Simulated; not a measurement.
# Al3Ni2: one candidate structure

Where does Al3Ni2 go from the start given, structure listed in a database for this formula (P-3m1, No. 164)?

Method: DFT PBE, scalar-relativistic, plane waves, PAW.

## Step 1: The starting structure

It takes space group P-3m1 (No. 164, trigonal). Conventional cell: a = 3.994 Å, b = 3.994 Å, c = 4.881 Å, α = 90.00°, β = 90.00°, γ = 120.00°. Al (site symmetry -3m) is surrounded by 6 Ni at 2.41 Å. Al (site symmetry 3m) is surrounded by 5 Ni at 2.43 to 2.51 Å and 3 Al at 2.72 Å. Ni (site symmetry 3m) is surrounded by 8 Al at 2.41 to 2.51 Å and 3 Ni at 2.71 Å.

Structure file:

```
Al Ni
1.0
     3.99420    0.00000    0.00000
    -1.99710    3.45907    0.00000
     0.00000    0.00000    4.88086
Al Ni
3 2
Direct
  0.00000 0.00000 0.00000
  0.33333 0.66667 0.64808
  0.66667 0.33333 0.35192
  0.33333 0.66667 0.14657
  0.66667 0.33333 0.85343
```

## Step 2: A first look at the start

input.yaml reads:

```yaml
crystal:
  lattice:
    - [3.9941957288, 0.0, 0.0]
    - [-1.9970978644, 3.4590749688, 0.0]
    - [0.0, 0.0, 4.880862]
  atoms:
    - { symbol: Al, position: [0.0, 0.0, 0.0] }
    - { symbol: Al, position: [0.33333333, 0.66666667, 0.648083] }
    - { symbol: Al, position: [0.66666667, 0.33333333, 0.351917] }
    - { symbol: Ni, position: [0.33333333, 0.66666667, 0.146572], spin: 2.0 }
    - { symbol: Ni, position: [0.66666667, 0.33333333, 0.853428], spin: 2.0 }
basis:
  ecutwfc: 420
kpoints:
  mp_grid: { grid: [6, 6, 4] }
hamiltonian:
  xc: pbe
scf:
  occupations: { method: gaussian, width: 0.1 }
  lower_state_search: "off"
output:
  forces: true
  stress: true
  eigenvalues: true
  populations: true
magnetization:
  spin_polarized: true
```

On the command line:

```console
> dft run input.yaml --threads 1 --pin off --max-ram 2560MiB --backend cpu --events-out ev --progress --plain --runs-dir out
```

Output, cut to the lines that bear on the results:

```text
Warning: RAYON_NUM_THREADS=1 ignored (pool sized by the plan → 1); use --threads N
[...]
Pseudopotentials: kind: paw
Pseudopotential: Al, paw, valence charge 3, recommended cutoff 420 eV (normal), Al.paw
Pseudopotential: Ni, paw, valence charge 18, recommended cutoff 420 eV (normal), Ni.paw
Functional definition: PBE
[...]
Crystal: 5 atoms, lattice volume = 67.435 Å³
Basis set: ecut = 420 eV, 1337 PW (Γ), exchange–correlation on 54×54×72 points (8 copies of the dense FFT grid, shifted against one another)
Bands: 30, of which v1, the nominal top of the filled ones, is band 23 counted from 1 (22 counted from 0)
Symmetry: 12 space group operations
Space group: P-3m1 (ITA 164), of the structure as read, at distance tolerance 4.1e-5 Å
Magnetic group: BNS 164.85 (UNI 1315), of the structure as read, at distance tolerance 4.1e-5 Å
k-points: 24 of 144
[...]
Starting moments: Σ|m| = 4 μB on 2 of 5 sites
[...]
SCF iter   1: F=—  HF=-13295.394923 eV  |F-HF|=—  |Δ(HF+E_count)|=         —  Δρ=1.84e-1 (↑8.19e-2 ↓1.84e-1)  dr2=1.02e1  dr2_m=1.06e1  M=0.324 μB ∫|m|=0.956 μB  β_m=0.30  ethr=3.10e-3  ⟨swp⟩=6.5  Hψ=6411  notcnv=0
[...]
spin=Collinear: Kerker preconditioning applied to the charge; magnetization (m = ρ↑ − ρ↓) channel mixes plain (no charge-response kernel on spin).
[...]
spin-set hold released at iteration 2 (the charge has settled, or the pull on large starting moments outlasts its swing): the magnetisation degrees of freedom join the quasi-Newton model from the next iteration; the mixer history was flushed
[...]
WARN: the starting moments were not kept: the SCF closed with an absolute magnetisation of 2.8e-6 μB, where they sum to 4 μB in size (2 sites). That is at most 0.1 of that sum. Measured as dr2_m measures the in/out step, that magnetisation stands 1.7e-12 eV from none, at or under the [...]
SCF converged after 13 iterations
Magnetization: -0.0000 μB (22.5000 up, 22.5000 down)
Absolute magnetization: 0.0000 μB (∫|ρ↑−ρ↓|, with the PAW one-centre terms)
Spin contamination: 0.0000 ħ² per cell (⟨S²⟩ above its minimum at these occupations)
Per-site moments (μB) at R_I (Å): [(1.7972540026813212e-8, 0.9959684480688373), (-1.1815672168765921e-7, 1.0036356072261752), (-1.1815672172009496e-7, 1.0036356072261752), (3.0457934064147714e-7, 0.9959684480688373), (3.0457934056043044e-7, 0.9959684480688373)]
Free energy (F): -13294.998235 eV
[...]
E sigma→0 (E₀):  -13294.995759 eV
Entropy (-TS):   -0.004951 eV (-0.990 meV/atom)
Fermi energy:    11.548768 eV
[...]
--- Forces (eV/Å), atoms counted from 1 ---
  atom   1  Al    -0.00000000     0.00000000     0.00000000
  atom   2  Al    -0.00000000     0.00000000    -0.08238781
  atom   3  Al     0.00000000    -0.00000000     0.08238781
  atom   4  Ni     0.00000000    -0.00000000     0.08064981
  atom   5  Ni     0.00000000     0.00000000    -0.08064981
[...]
--- Stress (GPa, compression-positive) ---
        5.300156      -0.000000       0.000000
       -0.000000       5.300156       0.000000
        0.000000       0.000000       2.111627
  P = ⅓ Tr σ = 4.2373 GPa (42.373 kbar)
--- Band table (eV; the first three rows and the last of 48) ---
[...]
--- Löwdin populations: 5 sites ---
  site symbol       q [e]    m [muB]
     0     Al      3.2058     0.0000
     1     Al      3.1691    -0.0000
     2     Al      3.1691    -0.0000
     3     Ni     17.5382     0.0000
     4     Ni     17.5382     0.0000
  spilling = 0.008434 (of n_electrons = 45.000000)
```

Wall time 8.2 s (1 thread of Intel Xeon Platinum 8488C (Sapphire Rapids), shared host); peak memory 0.42 GiB.

Per atom:

| atom | Löwdin electrons |
| --- | --- |
| Al1 | 3.21 |
| Al2 | 3.17 |
| Al3 | 3.17 |
| Ni4 | 17.54 |
| Ni5 | 17.54 |

The Löwdin counts miss 0.38 of the 45 electrons, which the atomic orbitals do not span, so they are no charges.

Read-out: pressure 4.2 GPa, largest force 0.08 eV/Å, gap on this mesh none (metal). Stress or forces are large, so a loose relaxation on a coarse mesh comes first.

## Step 3: Coarse relaxation

input.yaml, as its differences from that of step 2:

```diff
@@ -9,4 +9,4 @@
     - { symbol: Al, position: [0.66666667, 0.33333333, 0.351917] }
-    - { symbol: Ni, position: [0.33333333, 0.66666667, 0.146572], spin: 2.0 }
-    - { symbol: Ni, position: [0.66666667, 0.33333333, 0.853428], spin: 2.0 }
+    - { symbol: Ni, position: [0.33333333, 0.66666667, 0.146572] }
+    - { symbol: Ni, position: [0.66666667, 0.33333333, 0.853428] }
 basis:
@@ -24,4 +24,6 @@
   eigenvalues: true
-  populations: true
-magnetization:
-  spin_polarized: true
+relax:
+  adjacent_minimum: "off"
+  f_tol: 0.04
+  max_steps: 70
+  cell: { stress_tol: 0.4 }
```

On the command line:

```console
> dft run input.yaml --threads 1 --pin off --max-ram 2560MiB --backend cpu --events-out ev --progress --plain --runs-dir out
```

Output:

```text
Warning: RAYON_NUM_THREADS=1 ignored (pool sized by the plan → 1); use --threads N
Engine: dft, x86_64-unknown-linux-gnu
Pseudopotentials: kind: paw
Pseudopotential: Al, paw, valence charge 3, recommended cutoff 420 eV (normal), Al.paw
Pseudopotential: Ni, paw, valence charge 18, recommended cutoff 420 eV (normal), Ni.paw
Functional definition: PBE
  parameter kappa = 0.804
  parameter beta = 0.06672455060314922
  exchange = pbe_x(kappa = kappa, mu = beta*pi^2/3)
  correlation = pbe_c(beta = beta)
Crystal: 5 atoms, lattice volume = 67.435 Å³
Basis set: ecut = 420 eV, 1337 PW (Γ), exchange–correlation on 54×54×72 points (8 copies of the dense FFT grid, shifted against one another)
Bands: 28, of which v1, the nominal top of the filled ones, is band 23 counted from 1 (22 counted from 0)
Symmetry: 12 space group operations
Space group: P-3m1 (ITA 164), of the structure as read, at distance tolerance 4.1e-5 Å
k-points: 24 of 144
Non-local potential: Al, projectors of the file, l = 0: 2, l = 1: 2, l = 2: 1
Non-local potential: Ni, projectors of the file, l = 0: 3, l = 1: 2, l = 2: 3, l = 3: 1
PAW form: soft (Blöchl's): semilocal exchange-correlation on the pseudo side does not see the compensation charge
PAW one-centre angular grid: Al, 110 points (default); XC on 64 Gauss nodes
PAW one-centre angular grid: Ni, 590 points (default); XC on 64 Gauss nodes
Initial density: superposition of atomic densities (neutral atoms: chi_scale 0, normalization atom), corrected by the library's trained network
Initial wavefunctions: pseudopotential atomic-orbital guess
Functional: x = pbe(κ = 0.804, μ = 0.2195149727645171), c = pbe(β = 0.06672455060314922)
SCF iter   1: F=—  HF=-13294.998792 eV  |F-HF|=—  |Δ(HF+E_count)|=         —  Δρ=2.57e-3  dr2=3.73e-3  ethr=1.77e-3  ⟨swp⟩=6.4  Hψ=3068  notcnv=0
preconditioner: auto → Resta (q_TF=auto, 2.550 Å⁻¹)  ε∞=14.1  [insulator: Δε(μ)=0.248 eV  Ē_g=6.726 eV  σ=0.100 eV  W_gap=0.82  n_scr=20 (ndim 8)  ℏωp=24.4 eV  f_vac=0.000  D(μ)=0.99/eV (n_scr^D=2)  ε∞_Penn≈14.1]
SCF iter   2: F=—  HF=-13294.998467 eV  |F-HF|=—  |Δ(HF+E_count)|=   3.26e-4  Δρ=1.17e-3  dr2=7.46e-4  ethr=8.29e-6  ⟨swp⟩=2.0  Hψ=1181  notcnv=0
SCF iter   3: F=—  HF=-13294.998430 eV  |F-HF|=—  |Δ(HF+E_count)|=   3.69e-5  Δρ=5.76e-4  dr2=2.14e-4  ethr=1.66e-6  ⟨swp⟩=2.0  Hψ=919  notcnv=0
SCF iter   4: F=—  HF=-13294.998412 eV  |F-HF|=—  |Δ(HF+E_count)|=   1.76e-5  Δρ=1.83e-4  dr2=1.70e-5  ethr=4.77e-7  ⟨swp⟩=2.4  Hψ=959  notcnv=0
SCF iter   5: F=—  HF=-13294.998235 eV  |F-HF|=—  |Δ(HF+E_count)|=   1.77e-4  Δρ=3.01e-5  dr2=5.79e-7  ethr=3.77e-8  ⟨swp⟩=2.1  Hψ=979  notcnv=0
SCF iter   6: F=-13294.998235 eV  HF=-13294.998235 eV  |F-HF|=2.40e-10  |Δ(HF+E_count)|=   4.88e-8  Δρ=3.72e-6  dr2=9.48e-9  ethr=2.22e-10  ⟨swp⟩=7.5  Hψ=3076  notcnv=0
SCF 1 converged in 6 iterations: F = -13294.998235 eV  dr2 = 9.48e-9
relax step   1: F+E_penalty+E_count = -13294.99823467 eV  Δ(F+E_penalty+E_count) = +0.000e0 eV  max|allowed force component| = 8.241e-2 eV/Å  Δτ_max = 0.0000 Å  P = +4.237 GPa  Ω = 67.435 Å³  (6 SCF iters, dr2 threshold 1.00e-7 eV, accepted)
Crystal: 5 atoms, lattice volume = 68.699 Å³
Basis set: ecut = 420 eV, 1373 PW (Γ), exchange–correlation on 54×54×72 points (8 copies of the dense FFT grid, shifted against one another)
Initial density: handed on by an earlier stage of this run
Initial wavefunctions: those handed on with the density
iter 1 solved again at ethr=4.73e-6 eV; its pass at ethr=3.10e-3 eV (dr2=2.13e-3 eV) is discarded
SCF iter   1: F=—  HF=-13295.026372 eV  |F-HF|=—  |Δ(HF+E_count)|=         —  Δρ=2.22e-3  dr2=2.29e-3  ethr=4.73e-6  ⟨swp⟩=1.8  Hψ=3464  notcnv=0
preconditioner: auto → Resta (q_TF=auto, 2.543 Å⁻¹)  ε∞=14.3  [insulator: Δε(μ)=0.276 eV  Ē_g=6.618 eV  σ=0.100 eV  W_gap=0.87  n_scr=20 (ndim 8)  ℏωp=24.1 eV  f_vac=0.000  D(μ)=1.06/eV (n_scr^D=2)  ε∞_Penn≈14.3]
SCF iter   2: F=—  HF=-13295.025893 eV  |F-HF|=—  |Δ(HF+E_count)|=   4.79e-4  Δρ=6.54e-4  dr2=4.17e-4  ethr=4.73e-6  ⟨swp⟩=2.2  Hψ=949  notcnv=0
SCF iter   3: F=—  HF=-13295.025578 eV  |F-HF|=—  |Δ(HF+E_count)|=   3.15e-4  Δρ=2.85e-4  dr2=9.80e-5  ethr=9.27e-7  ⟨swp⟩=1.0  Hψ=672  notcnv=0
SCF iter   4: F=—  HF=-13295.025555 eV  |F-HF|=—  |Δ(HF+E_count)|=   2.32e-5  Δρ=1.71e-4  dr2=2.07e-5  ethr=2.18e-7  ⟨swp⟩=2.3  Hψ=1011  notcnv=0
SCF iter   5: F=—  HF=-13295.025554 eV  |F-HF|=—  |Δ(HF+E_count)|=   1.02e-6  Δρ=2.57e-5  dr2=5.21e-7  ethr=4.59e-8  ⟨swp⟩=1.9  Hψ=921  notcnv=0
SCF iter   6: F=-13295.025554 eV  HF=-13295.025554 eV  |F-HF|=1.32e-8  |Δ(HF+E_count)|=   1.81e-7  Δρ=8.69e-6  dr2=6.88e-8  ethr=1.11e-9  ⟨swp⟩=5.1  Hψ=2720  notcnv=0
SCF 2 converged in 6 iterations: F = -13295.025554 eV  dr2 = 6.88e-8
relax step   2: F+E_penalty+E_count = -13295.02555380 eV  Δ(F+E_penalty+E_count) = -2.732e-2 eV  max|allowed force component| = 6.120e-2 eV/Å  Δτ_max = 0.0004 Å  P = +1.567 GPa  Ω = 68.699 Å³  energy of the carried Pulay correction = -4.623e-4 eV  (6 SCF iters, dr2 threshold 5.00e-7 eV, accepted)
Crystal: 5 atoms, lattice volume = 69.465 Å³
iter 1 solved again at ethr=2.19e-6 eV; its pass at ethr=3.10e-3 eV (dr2=9.86e-4 eV) is discarded
SCF iter   1: F=—  HF=-13295.031581 eV  |F-HF|=—  |Δ(HF+E_count)|=         —  Δρ=1.35e-3  dr2=9.90e-4  ethr=2.19e-6  ⟨swp⟩=2.0  Hψ=3502  notcnv=0
preconditioner: auto → Resta (q_TF=auto, 2.538 Å⁻¹)  ε∞=14.4  [insulator: Δε(μ)=0.277 eV  Ē_g=6.556 eV  σ=0.100 eV  W_gap=0.86  n_scr=20 (ndim 8)  ℏωp=24.0 eV  f_vac=0.000  D(μ)=1.05/eV (n_scr^D=2)  ε∞_Penn≈14.4]
SCF iter   2: F=—  HF=-13295.031372 eV  |F-HF|=—  |Δ(HF+E_count)|=   2.09e-4  Δρ=4.27e-4  dr2=2.20e-4  ethr=2.19e-6  ⟨swp⟩=1.6  Hψ=831  notcnv=0
SCF iter   3: F=—  HF=-13295.031146 eV  |F-HF|=—  |Δ(HF+E_count)|=   2.26e-4  Δρ=1.77e-4  dr2=3.86e-5  ethr=4.88e-7  ⟨swp⟩=1.7  Hψ=848  notcnv=0
SCF iter   4: F=—  HF=-13295.031137 eV  |F-HF|=—  |Δ(HF+E_count)|=   9.00e-6  Δρ=1.03e-4  dr2=7.63e-6  ethr=8.58e-8  ⟨swp⟩=2.0  Hψ=960  notcnv=0
iter 5 did not close the SCF: its close was put off for the readings that it lacked (scf_convergence_deferred on its scf_iter line)
SCF iter   5: F=-13295.031137 eV  HF=-13295.031137 eV  |F-HF|=5.88e-8  |Δ(HF+E_count)|=   4.13e-7  Δρ=1.52e-5  dr2=1.91e-7  ethr=1.70e-8  ⟨swp⟩=1.6  Hψ=822  notcnv=0
SCF iter   6: F=-13295.031137 eV  HF=-13295.031137 eV  |F-HF|=7.15e-9  |Δ(HF+E_count)|=   7.31e-8  Δρ=6.29e-6  dr2=3.21e-8  ethr=4.25e-10  ⟨swp⟩=2.9  Hψ=2335  notcnv=0
SCF 3 converged in 6 iterations: F = -13295.031137 eV  dr2 = 3.21e-8
relax step   3: F+E_penalty+E_count = -13295.03113693 eV  Δ(F+E_penalty+E_count) = -5.583e-3 eV  max|allowed force component| = 1.154e-2 eV/Å  Δτ_max = 0.0029 Å  P = +0.071 GPa  Ω = 69.465 Å³  energy of the carried Pulay correction = -7.383e-4 eV  (6 SCF iters, dr2 threshold 5.00e-7 eV, accepted)
Basis set: ecut = 420 eV, 1373 PW (Γ), exchange–correlation on 60×60×72 points (8 copies of the dense FFT grid, shifted against one another)
Initial wavefunctions: pseudopotential atomic-orbital guess (no wavefunctions were taken with the density)
iter 1 solved again at ethr=6.12e-7 eV; its pass at ethr=3.10e-3 eV (dr2=2.76e-4 eV) is discarded
SCF iter   1: F=—  HF=-13295.031031 eV  |F-HF|=—  |Δ(HF+E_count)|=         —  Δρ=5.33e-4  dr2=4.22e-6  ethr=6.12e-7  ⟨swp⟩=2.7  Hψ=4502  notcnv=0
preconditioner: auto → Resta (q_TF=auto, 2.538 Å⁻¹)  ε∞=14.4  [insulator: Δε(μ)=0.273 eV  Ē_g=6.556 eV  σ=0.100 eV  W_gap=0.84  n_scr=20 (ndim 8)  ℏωp=24.0 eV  f_vac=0.000  D(μ)=1.04/eV (n_scr^D=2)  ε∞_Penn≈14.4]
SCF iter   2: F=—  HF=-13295.031736 eV  |F-HF|=—  |Δ(HF+E_count)|=   7.05e-4  Δρ=2.70e-4  dr2=1.09e-6  ethr=9.39e-9  ⟨swp⟩=2.1  Hψ=956  notcnv=0
SCF iter   3: F=—  HF=-13295.031976 eV  |F-HF|=—  |Δ(HF+E_count)|=   2.40e-4  Δρ=5.08e-6  dr2=9.69e-9  ethr=2.43e-9  ⟨swp⟩=2.0  Hψ=780  notcnv=0
iter 4 did not close the SCF: its close was put off for the readings that it lacked (scf_convergence_deferred on its scf_iter line)
SCF iter   4: F=-13295.031976 eV  HF=-13295.031976 eV  |F-HF|=1.62e-10  |Δ(HF+E_count)|=   6.34e-8  Δρ=1.42e-6  dr2=2.75e-9  ethr=2.15e-11  ⟨swp⟩=2.0  Hψ=1014  notcnv=0
iter 5 did not close the SCF: its close was put off for the readings that it lacked (scf_convergence_deferred on its scf_iter line)
SCF iter   5: F=-13295.031976 eV  HF=-13295.031976 eV  |F-HF|=1.42e-10  |Δ(HF+E_count)|=  5.48e-10  Δρ=7.11e-7  dr2=3.83e-10  ethr=6.11e-12  ⟨swp⟩=2.3  Hψ=938  notcnv=0
SCF iter   6: F=-13295.031976 eV  HF=-13295.031976 eV  |F-HF|=1.46e-11  |Δ(HF+E_count)|=  1.46e-11  Δρ=2.88e-7  dr2=6.93e-11  ethr=1.00e-12  ⟨swp⟩=2.5  Hψ=2190  notcnv=0
SCF 4 converged in 6 iterations: F = -13295.031976 eV  dr2 = 6.93e-11
relax step   4: F+E_penalty+E_count = -13295.03197641 eV  Δ(F+E_penalty+E_count) = -8.395e-4 eV  max|allowed force component| = 1.138e-2 eV/Å  Δτ_max = 0.0000 Å  P = +0.089 GPa  Ω = 69.465 Å³  stress off target by 1.48e-1 GPa  SCF on the basis re-selected at this cell (its energy is not comparable with the rows above)  (6 SCF iters)
basis re-selected at this cell: Δ(F+E_penalty+E_count) = -8.395e-4 eV, ΔP = +0.018 GPa vs the last step (what re-selecting the basis moved, of the pressure what is left beyond the Pulay correction that the steps carried, after the strain that the cell walked since its last selection, with what the two solves' SCF thresholds leave and, on support functions, any second-order correction that the steps lacked; it is no measure of the basis error at this ecutwfc). The dense FFT grid was sized anew with the basis: this SCF ran on 30×30×36 points, the steps before it on 27×27×36, so part of this shift can come from that change (see relax.cell in the input reference). This SCF's stress stands 1.48e-1 GPa from its target on what of the cell is left free (relax.cell.stress_tol is 4.00e-1 GPa) and its largest allowed force component is 1.14e-2 eV/Å (relax.f_tol is 4.00e-2 eV/Å): within both
SCF converged after 6 iterations
Free energy (F): -13295.031976 eV
Harris-Foulkes:  -13295.031976 eV  (|F-HF|=1.46e-11)
Internal energy: -13295.026774 eV  (E = F + TS)
E sigma→0 (E₀):  -13295.029375 eV
Entropy (-TS):   -0.005202 eV (-1.040 meV/atom)
Fermi energy:    11.129615 eV
--- Per-component energies (eV) ---
  E_band       = -773.842661
  E_kinetic    = 642.120341
  E_local      = -10290.814421  (includes V_loc(G=0)·N_el)
  E_nonlocal   = 1299.885040
  E_hartree    = 4474.973081
  E_xc         = -291.998897
  E_vxc        = -309.829227  (∫ρ·V_xc dr)
  E_paw        = -4663.353037  (= ΣΔE_a)
  E_vpaw       = -1065.152385  (= ΣTr[D̂ρ^β])
  E_aug_tail   = 0.000966  (compensation charges beyond the density's cutoff)
  E_ewald      = -4465.839847
  E_smearing   = -0.005202  (= −TS)
  E_closure    = 0.000000  (closes the sum)
  Σ components = -13295.031976   (vs F -13295.031976, Δ=0.00e0)
--- Forces (eV/Å), atoms counted from 1 ---
  atom   1  Al     0.00000000     0.00000000     0.00000000
  atom   2  Al    -0.00000000     0.00000000    -0.01138229
  atom   3  Al    -0.00000000    -0.00000000     0.01138229
  atom   4  Ni     0.00000000    -0.00000000     0.00369575
  atom   5  Ni     0.00000000     0.00000000    -0.00369575
  max |Σ_I F_I| component: 1.39e-17 eV/Å
--- Stress (GPa, compression-positive) ---
        0.147561       0.000000       0.000000
       -0.000000       0.147561       0.000000
        0.000000       0.000000      -0.027246
  P = ⅓ Tr σ = 0.0893 GPa (0.893 kbar)
--- Band table (eV; the first three rows and the last of 24) ---
  k-point 0: bands = ["-92.3258", "-92.3215", "-52.7732", "-52.7607", "-52.7144", "-52.7144", "-52.6960", "-52.6960", "0.5870", "5.8924", "6.2595", "7.5470", "7.5470", "8.1277", "8.1277", "8.9477", "8.9477", "9.3214", "9.3889", "9.3889", "9.7432", "12.1792", "12.1792", "14.0302", "14.0302", "15.1288", "15.4197", "17.7121"]
  k-point 1: bands = ["-92.3258", "-92.3215", "-52.7732", "-52.7608", "-52.7144", "-52.7144", "-52.6960", "-52.6960", "0.9628", "4.0437", "7.2588", "7.4988", "7.4988", "8.0779", "8.0779", "9.0522", "9.0585", "9.0585", "9.4016", "9.4016", "11.5822", "12.5879", "12.5879", "14.1704", "14.1704", "15.1094", "15.5716", "15.9693"]
  k-point 2: bands = ["-92.3258", "-92.3215", "-52.7732", "-52.7609", "-52.7144", "-52.7144", "-52.6960", "-52.6960", "1.7623", "2.5961", "7.4551", "7.4551", "7.5320", "8.0297", "8.0297", "9.0138", "9.2771", "9.2771", "9.2965", "9.2965", "13.6150", "13.6150", "13.7888", "13.7888", "14.2660", "15.1402", "15.1959", "15.1959"]
  k-point 23: bands = ["-92.3237", "-92.3237", "-52.7687", "-52.7687", "-52.7172", "-52.7037", "-52.7037", "-52.6935", "5.2480", "5.4432", "5.4432", "5.8739", "5.8739", "6.7093", "8.3919", "8.3919", "8.5164", "9.1224", "9.2527", "9.2527", "9.4215", "9.6753", "9.6753", "10.8820", "16.7834", "17.6048", "17.6048", "18.8331"]
--- Relaxed structure (3 steps of the walk, 3 accepted, 1 SCFs on fresh bases) ---
  F+E_penalty+E_count = -13295.03197641 eV   max|allowed force component| = 1.138e-2 eV/Å   (the final SCF, on the basis selected at the relaxed cell)
  cell:  # Å, volume = 69.4650 Å³
    - [4.053503633399675, -1.0079522092150937e-33, -4.4427298389686604e-18]
    - [-2.0267518166998375, 3.5104371208566416, 2.2213649194843294e-18]
    - [-5.428965609026649e-18, -1.6935960224585795e-33, 4.881738073905591]
  atoms:
    - { symbol: Al, position: [-4.451135729194276e-35, 1.4847360150721027e-35, 2.221333388416851e-21] }
    - { symbol: Al, position: [0.3333333333333334, 0.6666666666666669, 0.6475700065835154] }
    - { symbol: Al, position: [0.6666666666666667, 0.3333333333333334, 0.3524299934164848] }
    - { symbol: Ni, position: [0.3333333333333334, 0.6666666666666669, 0.14668198076924188] }
    - { symbol: Ni, position: [0.6666666666666667, 0.3333333333333334, 0.8533180192307583] }
```

Wall time 11 s (1 thread of Intel Xeon Platinum 8488C (Sapphire Rapids), shared host); peak memory 0.4 GiB.

Step by step:

| step | energy from step 1 (eV/cell) | largest force component (eV/Å) | pressure (GPa) | volume (Å³) |
| --- | --- | --- | --- | --- |
| 1 | 0.0000 | 0.0824 | 4.24 | 67.44 |
| 2 | -0.0273 | 0.0612 | 1.57 | 68.70 |
| 3 | -0.0329 | 0.0115 | 0.07 | 69.47 |
| 4 | -0.0337 | 0.0114 | 0.09 | 69.47 |

Step 1 is the start. Step 4 repeats the geometry before it on a plane-wave basis chosen anew for that cell, so its energy need not be comparable with the rows above.

|  | before | after | change |
| --- | --- | --- | --- |
| a (Å) | 3.994 | 4.054 | +1.5 % |
| b (Å) | 3.994 | 4.054 | +1.5 % |
| c (Å) | 4.881 | 4.882 | 0.0 % |
| volume (Å³/atom) | 13.49 | 13.89 | +3.0 % |
| shortest distance (Å) | 2.414 | 2.437 | +0.9 % |
| space group (0.01 Å) | P-3m1 | P-3m1 | same |

The run keeps the 12 symmetry operations of the start, so it could not have lowered the symmetry.

(Continued in part 2 of 2.)
